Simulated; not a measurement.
# Mg2ZnO3: further runs on a relaxed guess

Aim: for this structure of Mg2ZnO3, see whether it has a gap, which orbitals make up the states near it and how charge is shared, tighten the relaxation and test it by its phonons.

Method: DFT PBE, scalar-relativistic, plane waves, PAW.

1 further run of the same task is left out (it didn't finish).

## Step 1: The structure to begin with

The structure is tetragonal, space group I4/mmm (No. 139). The conventional cell has a = 3.030 Å, b = 3.030 Å, c = 12.826 Å, α = 90.00°, β = 90.00°, γ = 90.00°. Mg (site symmetry 4mm) is surrounded by 6 O at 2.12 to 2.14 Å. Zn (site symmetry 4/mmm) is surrounded by 6 O at 2.14 to 2.16 Å. O (site symmetry 4mm) has 5 Mg at 2.13 to 2.14 Å and 1 Zn at 2.16 Å as nearest neighbours. O (site symmetry 4/mmm) has 2 Mg at 2.12 Å and 4 Zn at 2.14 Å as nearest neighbours.

Coordinates:

```
CELL_PARAMETERS angstrom
-1.51490 1.51490 6.41278
1.51490 -1.51490 6.41278
1.51490 1.51490 -6.41278
ATOMIC_POSITIONS crystal
Mg 0.66561 0.66561 0.00000
Mg 0.33439 0.33439 0.00000
Zn 0.00000 0.00000 0.00000
O 0.16834 0.16834 0.00000
O 0.83166 0.83166 0.00000
O 0.50000 0.50000 0.00000
```

It is the end of an earlier relaxation with the same method, from a generated guess; it is a trial structure. At a tolerance of 0.02 Å it has space group I4/mmm (No. 139); it has 9.81 Å³/atom, an uncorrected energy of -2.22 eV/atom over the elements.

## Step 2: Static run: bands, density of states and charges

input.yaml

```yaml
crystal:
  lattice:
    - [-1.5148970703, 1.5148970703, 6.4127793111]
    - [1.5148970703, -1.5148970703, 6.4127793111]
    - [1.5148970703, 1.5148970703, -6.4127793111]
  atoms:
    - { symbol: Mg, position: [0.6656084567, 0.6656084567, 0.0] }
    - { symbol: Mg, position: [0.3343915433, 0.3343915433, 0.0] }
    - { symbol: Zn, position: [0.0, 0.0, 0.0] }
    - { symbol: O, position: [0.1683438608, 0.1683438608, 0.0] }
    - { symbol: O, position: [0.8316561392, 0.8316561392, 0.0] }
    - { symbol: O, position: [0.5, 0.5, 0.0] }
basis:
  ecutwfc: 420
kpoints:
  mp_grid: { grid: [12, 12, 12] }
  band_path:
    path:
      - [[0.0, 0.0, 0.0], [0.0, 0.0, 0.5], [0.25, 0.25, 0.25], [0.0, 0.5, 0.0], [0.0, 0.0, 0.0], [0.5, 0.5, -0.5], [0.26395127, 0.73604873, -0.26395127]]
      - [[-0.26395127, 0.26395127, 0.26395127], [0.0, 0.0, 0.0]]
      - [[0.0, 0.0, 0.5], [-0.02790254, 0.02790254, 0.5]]
      - [[0.5, 0.5, -0.02790254], [0.5, 0.5, -0.5]]
    npoints: 14
hamiltonian:
  xc: pbe
scf:
  occupations: { method: gaussian, width: 0.02 }
  n_extra_bands: 15
output:
  forces: true
  stress: true
  eigenvalues: true
  populations: true
  dos: { projected: true, de: 0.02, nscf_kmesh: { grid: [18, 18, 18] } }
  bader: true
```

Command:

```bash
> dft run input.yaml --threads 1 --pin off --max-ram 2560MiB --backend cpu --events-out ev --progress --plain --runs-dir out
```

Output:

```text
Warning: RAYON_NUM_THREADS=1 ignored (pool sized by the plan → 1); use --threads N
basis.fft_grid_basis auto: the FFT boxes are laid along the combinations [[1, 0, 1], [0, 1, 1], [0, 0, 1]] of the cell's own vectors, 3.030, 3.030 and 6.761 Å long. The dense box has 24×24×48 points. Along the cell's own vectors, as sized, it would have 48×48×48, 4.00 times as many. Of the 16 symmetry operations that the crystal satisfies within crystal.symmetry.tolerance (time reversal apart; of a slab, those that keep its plane) the dense box along the cell's own vectors carries 16, and the one as laid loses 12 of those. basis.fft_grid_basis: typed keeps the cell's own vectors: state it where this run's energies or levels are differenced outside the engine with another run's, or held beside a run that keeps those vectors.
scf.n_extra_bands = 15 over 25 filled bands (N_el = 50.0): the run solves 40 bands
Engine: dft, x86_64-unknown-linux-gnu
Pseudopotentials: kind: paw
Pseudopotential: Mg, paw, valence charge 10, recommended cutoff 420 eV (normal), Mg.paw
Pseudopotential: Zn, paw, valence charge 12, recommended cutoff 420 eV (normal), Zn.paw
Pseudopotential: O, paw, valence charge 6, recommended cutoff 420 eV (normal), O.paw
Functional definition: PBE
  parameter kappa = 0.804
  parameter beta = 0.06672455060314922
  exchange = pbe_x(kappa = kappa, mu = beta*pi^2/3)
  correlation = pbe_c(beta = beta)
Crystal: 6 atoms, lattice volume = 58.867 Å³
Basis set: ecut = 420 eV, 1161 PW (Γ), FFT grids on a1+a3, a2+a3, a3, exchange–correlation on 48×48×96 points (8 copies of the dense FFT grid, shifted against one another)
Bands: 40, of which v1, the nominal top of the filled ones, is band 25 counted from 1 (24 counted from 0)
Symmetry: 16 space group operations
Space group: I4/mmm (ITA 139), of the structure as read, at distance tolerance 3.9e-5 Å
k-points: 163 of 1728
Non-local potential: Mg, projectors of the file, l = 0: 3, l = 1: 2, l = 2: 1
Non-local potential: Zn, projectors of the file, l = 0: 2, l = 1: 2, l = 2: 3, l = 3: 1
Non-local potential: O, projectors of the file, l = 0: 2, l = 1: 2, l = 2: 1
PAW form: soft (Blöchl's): semilocal exchange-correlation on the pseudo side does not see the compensation charge
PAW one-centre angular grid: Mg, 110 points (default); XC on 64 Gauss nodes
PAW one-centre angular grid: Zn, 590 points (default); XC on 64 Gauss nodes
PAW one-centre angular grid: O, 110 points (default); XC on 64 Gauss nodes
Initial density: superposition of atomic densities (neutral atoms: chi_scale 0, normalization atom), corrected by the library's trained network
Initial wavefunctions: pseudopotential atomic-orbital guess
Functional: x = pbe(κ = 0.804, μ = 0.2195149727645171), c = pbe(β = 0.06672455060314922)
SCF iter   1: F=—  HF=-8874.844471 eV  |F-HF|=—  |Δ(HF+E_count)|=         —  Δρ=1.70e-3  dr2=3.33e-3  ethr=1.77e-3  ⟨swp⟩=5.9  Hψ=30126  notcnv=0  defer=340
preconditioner: auto → Resta (q_TF=auto, 2.655 Å⁻¹)  ε∞=3.3  [insulator: Δε(μ)=2.205 eV  Ē_g=18.575 eV  σ=0.020 eV  W_gap=1.00  n_scr=20 (ndim 8)  ℏωp=28.2 eV  f_vac=0.000  D(μ)=0.00/eV (n_scr^D=0)  ε∞_Penn≈3.3]
SCF iter   2: F=—  HF=-8874.844082 eV  |F-HF|=—  |Δ(HF+E_count)|=   3.89e-4  Δρ=8.71e-4  dr2=1.28e-3  ethr=6.67e-6  ⟨swp⟩=1.6  Hψ=8403  notcnv=0  defer=1103
SCF iter   3: F=—  HF=-8874.843954 eV  |F-HF|=—  |Δ(HF+E_count)|=   1.28e-4  Δρ=5.27e-4  dr2=1.28e-4  ethr=2.56e-6  ⟨swp⟩=2.0  Hψ=8557  notcnv=0  defer=1103
SCF iter   4: F=—  HF=-8874.843878 eV  |F-HF|=—  |Δ(HF+E_count)|=   7.59e-5  Δρ=1.56e-4  dr2=1.60e-5  ethr=2.56e-7  ⟨swp⟩=2.0  Hψ=7517  notcnv=0  defer=1103
SCF iter   5: F=—  HF=-8874.844103 eV  |F-HF|=—  |Δ(HF+E_count)|=   2.25e-4  Δρ=4.87e-5  dr2=1.41e-6  ethr=3.20e-8  ⟨swp⟩=2.0  Hψ=8819  notcnv=0  defer=1103
SCF iter   6: F=—  HF=-8874.844103 eV  |F-HF|=—  |Δ(HF+E_count)|=   1.20e-7  Δρ=1.66e-5  dr2=1.13e-7  ethr=2.82e-9  ⟨swp⟩=2.8  Hψ=9192  notcnv=0  defer=1103
SCF iter   7: F=-8874.844103 eV  HF=-8874.844103 eV  |F-HF|=1.03e-9  |Δ(HF+E_count)|=   2.46e-8  Δρ=2.64e-6  dr2=2.61e-9  ethr=2.00e-10  ⟨swp⟩=9.5  Hψ=30519  notcnv=0
SCF 1 converged in 7 iterations: F = -8874.844103 eV  dr2 = 2.61e-9
NSCF: frozen V_eff on 130 k-points
NSCF: frozen V_eff on 480 k-points
SCF converged after 7 iterations
Free energy (F): -8874.844103 eV
Harris-Foulkes:  -8874.844103 eV  (|F-HF|=1.03e-9)
Internal energy: -8874.844103 eV  (E = F + TS)
E sigma→0 (E₀):  -8874.844103 eV
Fermi energy:    9.967365 eV
--- Per-component energies (eV) ---
  E_band       = -527.356326
  E_kinetic    = 815.605703
  E_local      = -5003.032046  (includes V_loc(G=0)·N_el)
  E_nonlocal   = 954.908151
  E_hartree    = 1844.181766
  E_xc         = -419.838800
  E_vxc        = -413.915712  (∫ρ·V_xc dr)
  E_paw        = -2892.646265  (= ΣΔE_a)
  E_vpaw       = -569.291959  (= ΣTr[D̂ρ^β])
  E_aug_tail   = 0.006854  (compensation charges beyond the density's cutoff)
  E_ewald      = -4174.029466
  E_smearing   = -0.000000  (= −TS)
  E_closure    = -0.000000  (closes the sum)
  Σ components = -8874.844103   (vs F -8874.844103, Δ=0.00e0)
--- Forces (eV/Å), atoms counted from 1 ---
  atom   1  Mg     0.00000000     0.00000000    -0.00013813
  atom   2  Mg     0.00000000     0.00000000     0.00013813
  atom   3  Zn    -0.00000000     0.00000000     0.00000000
  atom   4  O     -0.00000000     0.00000000    -0.00408796
  atom   5  O     -0.00000000    -0.00000000     0.00408796
  atom   6  O     -0.00000000     0.00000000     0.00000000
  max |Σ_I F_I| component: 2.17e-19 eV/Å
--- Stress (GPa, compression-positive) ---
        0.021028      -0.000000       0.000000
       -0.000000       0.021028       0.000000
        0.000000       0.000000      -0.043002
  P = ⅓ Tr σ = -0.0003 GPa (-0.003 kbar)
--- Band table (eV; the first three rows and the last of 163) ---
  k-point 0: bands = ["-64.3881", "-64.3839", "-31.1645", "-31.1346", "-31.1340", "-31.1340", "-31.1230", "-31.1230", "-9.2090", "-8.2030", "-7.9060", "3.3142", "3.7754", "4.1834", "4.1834", "4.3026", "4.4628", "5.7438", "6.6562", "6.6562", "7.1742", "7.1742", "7.9094", "7.9678", "7.9678", "11.0947", "15.5521", "16.7789", "18.0919", "19.5621", "20.3084", "21.1182", "24.2618", "24.2618", "24.4956", "24.4956", "25.0258", "26.0783", "26.0783", "27.2613"]
  k-point 1: bands = ["-64.3876", "-64.3837", "-31.1637", "-31.1403", "-31.1362", "-31.1303", "-31.1257", "-31.1248", "-9.1140", "-8.1555", "-7.8678", "3.3479", "3.7546", "3.8745", "4.0460", "4.1590", "4.7988", "5.3606", "6.5513", "6.9738", "7.1205", "7.2078", "7.4676", "7.8362", "7.8714", "11.7895", "15.8922", "16.9615", "18.3785", "19.5143", "20.3165", "20.8239", "23.1685", "23.9225", "24.1310", "24.5364", "25.6076", "25.7848", "26.3538", "27.5165"]
  k-point 2: bands = ["-64.3864", "-64.3833", "-31.1620", "-31.1465", "-31.1421", "-31.1323", "-31.1296", "-31.1291", "-8.8549", "-8.0356", "-7.7723", "3.4035", "3.4810", "3.5795", "3.7165", "4.0868", "5.1518", "5.1850", "6.2430", "6.4894", "6.5359", "7.0602", "7.6217", "7.6259", "7.8406", "13.2138", "16.7489", "17.3188", "19.0373", "19.4057", "19.8326", "20.4033", "21.4037", "23.2402", "24.3169", "24.4012", "25.0346", "25.1026", "27.3473", "27.3574"]
  k-point 162: bands = ["-64.3881", "-64.3839", "-31.1635", "-31.1356", "-31.1341", "-31.1341", "-31.1230", "-31.1230", "-8.9979", "-8.6417", "-7.6882", "3.7753", "3.8686", "3.9433", "4.1924", "4.1924", "4.3027", "6.3808", "6.5152", "6.5152", "6.6920", "7.4241", "7.4241", "7.8516", "7.8516", "12.5483", "14.1866", "16.6131", "17.8293", "20.1939", "20.6412", "22.6152", "23.6689", "23.6689", "24.2902", "25.1282", "25.3633", "25.3633", "25.8442", "25.8442"]
--- Löwdin populations: 6 sites ---
  site symbol       q [e]
     0     Mg      8.4718
     1     Mg      8.4718
     2     Zn     10.6060
     3      O      7.3538
     4      O      7.3538
     5      O      7.2830
  spilling = 0.009198 (of n_electrons = 50.000000)
--- Bader charges: 6 sites ---
  site symbol  charge [e]  shift [e]
     0     Mg      1.7217     0.0036
     1     Mg      1.7217     0.0036
     2     Zn      1.2315     0.0052
     3      O     -1.6318     0.0037
     4      O     -1.6318     0.0037
     5      O     -1.4111     0.0049
  estimated error of the sums over rays = 4.0e-4 e
```

Run time: 53 s. Hardware: 1 thread of Intel Xeon 6975P-C (Granite Rapids), shared host; peak memory 0.86 GiB.

Per atom:

```tsv
atom	Löwdin electrons	Bader charge (e)	Bader volume (Å³)
Mg1	8.47	+1.72	4.7
Mg2	8.47	+1.72	4.7
Zn3	10.61	+1.23	9.0
O4	7.35	-1.63	14.2
O5	7.35	-1.63	14.2
O6	7.28	-1.41	12.1
```

The Löwdin counts miss 0.46 of the 50 electrons, which the atomic orbitals do not span, so they are no charges.

From bands.tsv, the levels nearest the gap at the path's corners, in eV from the valence-band top:

```tsv
point	band 22	band 23	band 24	band 25	band 26	band 27	band 28
Γ	-1.67	-0.93	-0.87	-0.87	2.25	6.71	7.94
X	-2.47	-2.25	-2.18	-2.05	5.32	9.28	9.46
P	-2.34	-2.31	-2.31	-2.01	5.34	9.16	9.37
N	-1.38	-1.26	-0.57	0.00	6.21	7.17	7.38
Γ	-1.67	-0.93	-0.87	-0.87	2.25	6.71	7.94
M	-1.42	-1.42	-0.99	-0.99	3.71	5.35	7.77
S	-1.41	-1.23	-0.56	-0.01	6.16	6.79	7.80
S0	-1.41	-1.23	-0.56	-0.01	6.16	6.79	7.80
Γ	-1.67	-0.93	-0.87	-0.87	2.25	6.71	7.94
X	-2.47	-2.25	-2.18	-2.05	5.32	9.28	9.46
R	-2.46	-2.27	-2.20	-1.99	5.37	9.30	9.46
G	-2.46	-2.27	-2.20	-1.99	5.37	9.30	9.46
M	-1.42	-1.42	-0.99	-0.99	3.71	5.35	7.77
```

Highest filled and lowest empty level along the path:

```
distance (1/Å)  highest filled (eV)  lowest empty (eV)
          0.00                -0.87               2.25
          0.42                -1.13               3.94
          0.84                -0.74               6.11
          1.26                -1.65               5.51
          1.50                -2.04               5.32
          1.57                -2.03               5.33
          1.64                -2.02               5.33
          1.71                -2.01               5.34
          2.01                -1.50               5.79
          2.30                -0.88               6.83
          2.60                -0.20               6.43
          2.90                -0.08               6.12
          3.20                -0.57               4.85
          3.51                -0.85               3.22
          3.81                -0.87               2.25
          3.95                -0.89               2.50
          4.09                -0.93               3.07
          4.23                -0.98               3.61
          4.44                -0.99               3.80
          4.72                -0.56               4.45
          5.00                -0.37               5.31
          5.28                -0.01               6.16
          5.52                -0.11               6.25
          5.83                -0.63               4.58
          6.14                -0.86               2.88
          6.38                -2.05               5.32
          6.40                -2.04               5.33
          6.42                -2.03               5.34
          6.45                -2.01               5.36
          6.56                -1.81               5.53
          6.95                -0.67               6.54
          7.35                -0.26               4.97
          7.74                -0.99               3.76
```

States per cell in windows of 1 eV, from dos.tsv and pdos.tsv (zero at the valence-band top):

```csv
from,to,total,Zn 4s,Zn 3d,O 2p
-6,-5,6.74,0.15,4.31,2.05
-5,-4,4.69,0.06,3.28,1.18
-4,-3,4.01,0.11,1.21,2.31
-3,-2,4.14,0.03,0.32,3.55
-2,-1,5.59,0.02,0.28,5.14
-1,0,2.26,0.01,0.34,1.87
0,1,0.00,0.00,0.00,0.00
1,2,0.00,0.00,0.00,0.00
2,3,0.03,0.01,0.00,0.00
3,4,0.17,0.06,0.00,0.04
4,5,0.29,0.12,0.00,0.08
5,6,0.70,0.32,0.00,0.14
6,7,1.39,0.44,0.00,0.24
7,8,1.09,0.11,0.00,0.12
```

Below -6 eV lie 23 or so more states.

## Step 3: A run with other settings

input.yaml

```yaml
crystal:
  lattice:
    - [-1.5148970703, 1.5148970703, 6.4127793111]
    - [1.5148970703, -1.5148970703, 6.4127793111]
    - [1.5148970703, 1.5148970703, -6.4127793111]
  atoms:
    - { symbol: Mg, position: [0.6656084567, 0.6656084567, 0.0] }
    - { symbol: Mg, position: [0.3343915433, 0.3343915433, 0.0] }
    - { symbol: Zn, position: [0.0, 0.0, 0.0] }
    - { symbol: O, position: [0.1683438608, 0.1683438608, 0.0] }
    - { symbol: O, position: [0.8316561392, 0.8316561392, 0.0] }
    - { symbol: O, position: [0.5, 0.5, 0.0] }
basis:
  ecutwfc: "40 Ry/bohr"
kpoints:
  mp_grid: { grid: [12, 12, 12] }
hamiltonian:
  xc: pbe
scf:
  occupations: { method: gaussian, width: 0.02 }
  max_iter: 60
output:
  forces: true
  eigenvalues: true
  stress: true
```

Command:

```bash
> dft run input.yaml --threads 1 --pin off --max-ram 2560MiB --backend cpu --events-out ev --progress --plain --runs-dir out
```

Output:

```text
Error: YAML parse error: error: line 14 column 12: unknown unit factor `Ry/bohr`
  --> <input>:14:12
   |
12 |     - { symbol: O, position: [0.5, 0.5, 0.0] }
13 | basis:
14 |   ecutwfc: "40 Ry/bohr"
   |            ^ unknown unit factor `Ry/bohr`
15 | kpoints:
16 |   mp_grid: { grid: [12, 12, 12] }
   |
```

Run time: 0.02 s. Hardware: 1 thread of Intel Xeon 6975P-C (Granite Rapids), shared host; peak memory 0.027 GiB.

## Step 4: Why it ended so

Nothing was computed: the input was turned down at the start. The line that matters: «line 14 column 12: unknown unit factor `Ry/bohr`»

The suspect setting: basis.ecutwfc is 40 Ry/bohr. The unit is at fault.

Remedy: set basis.ecutwfc to 420.

[end of part 1 of 3]
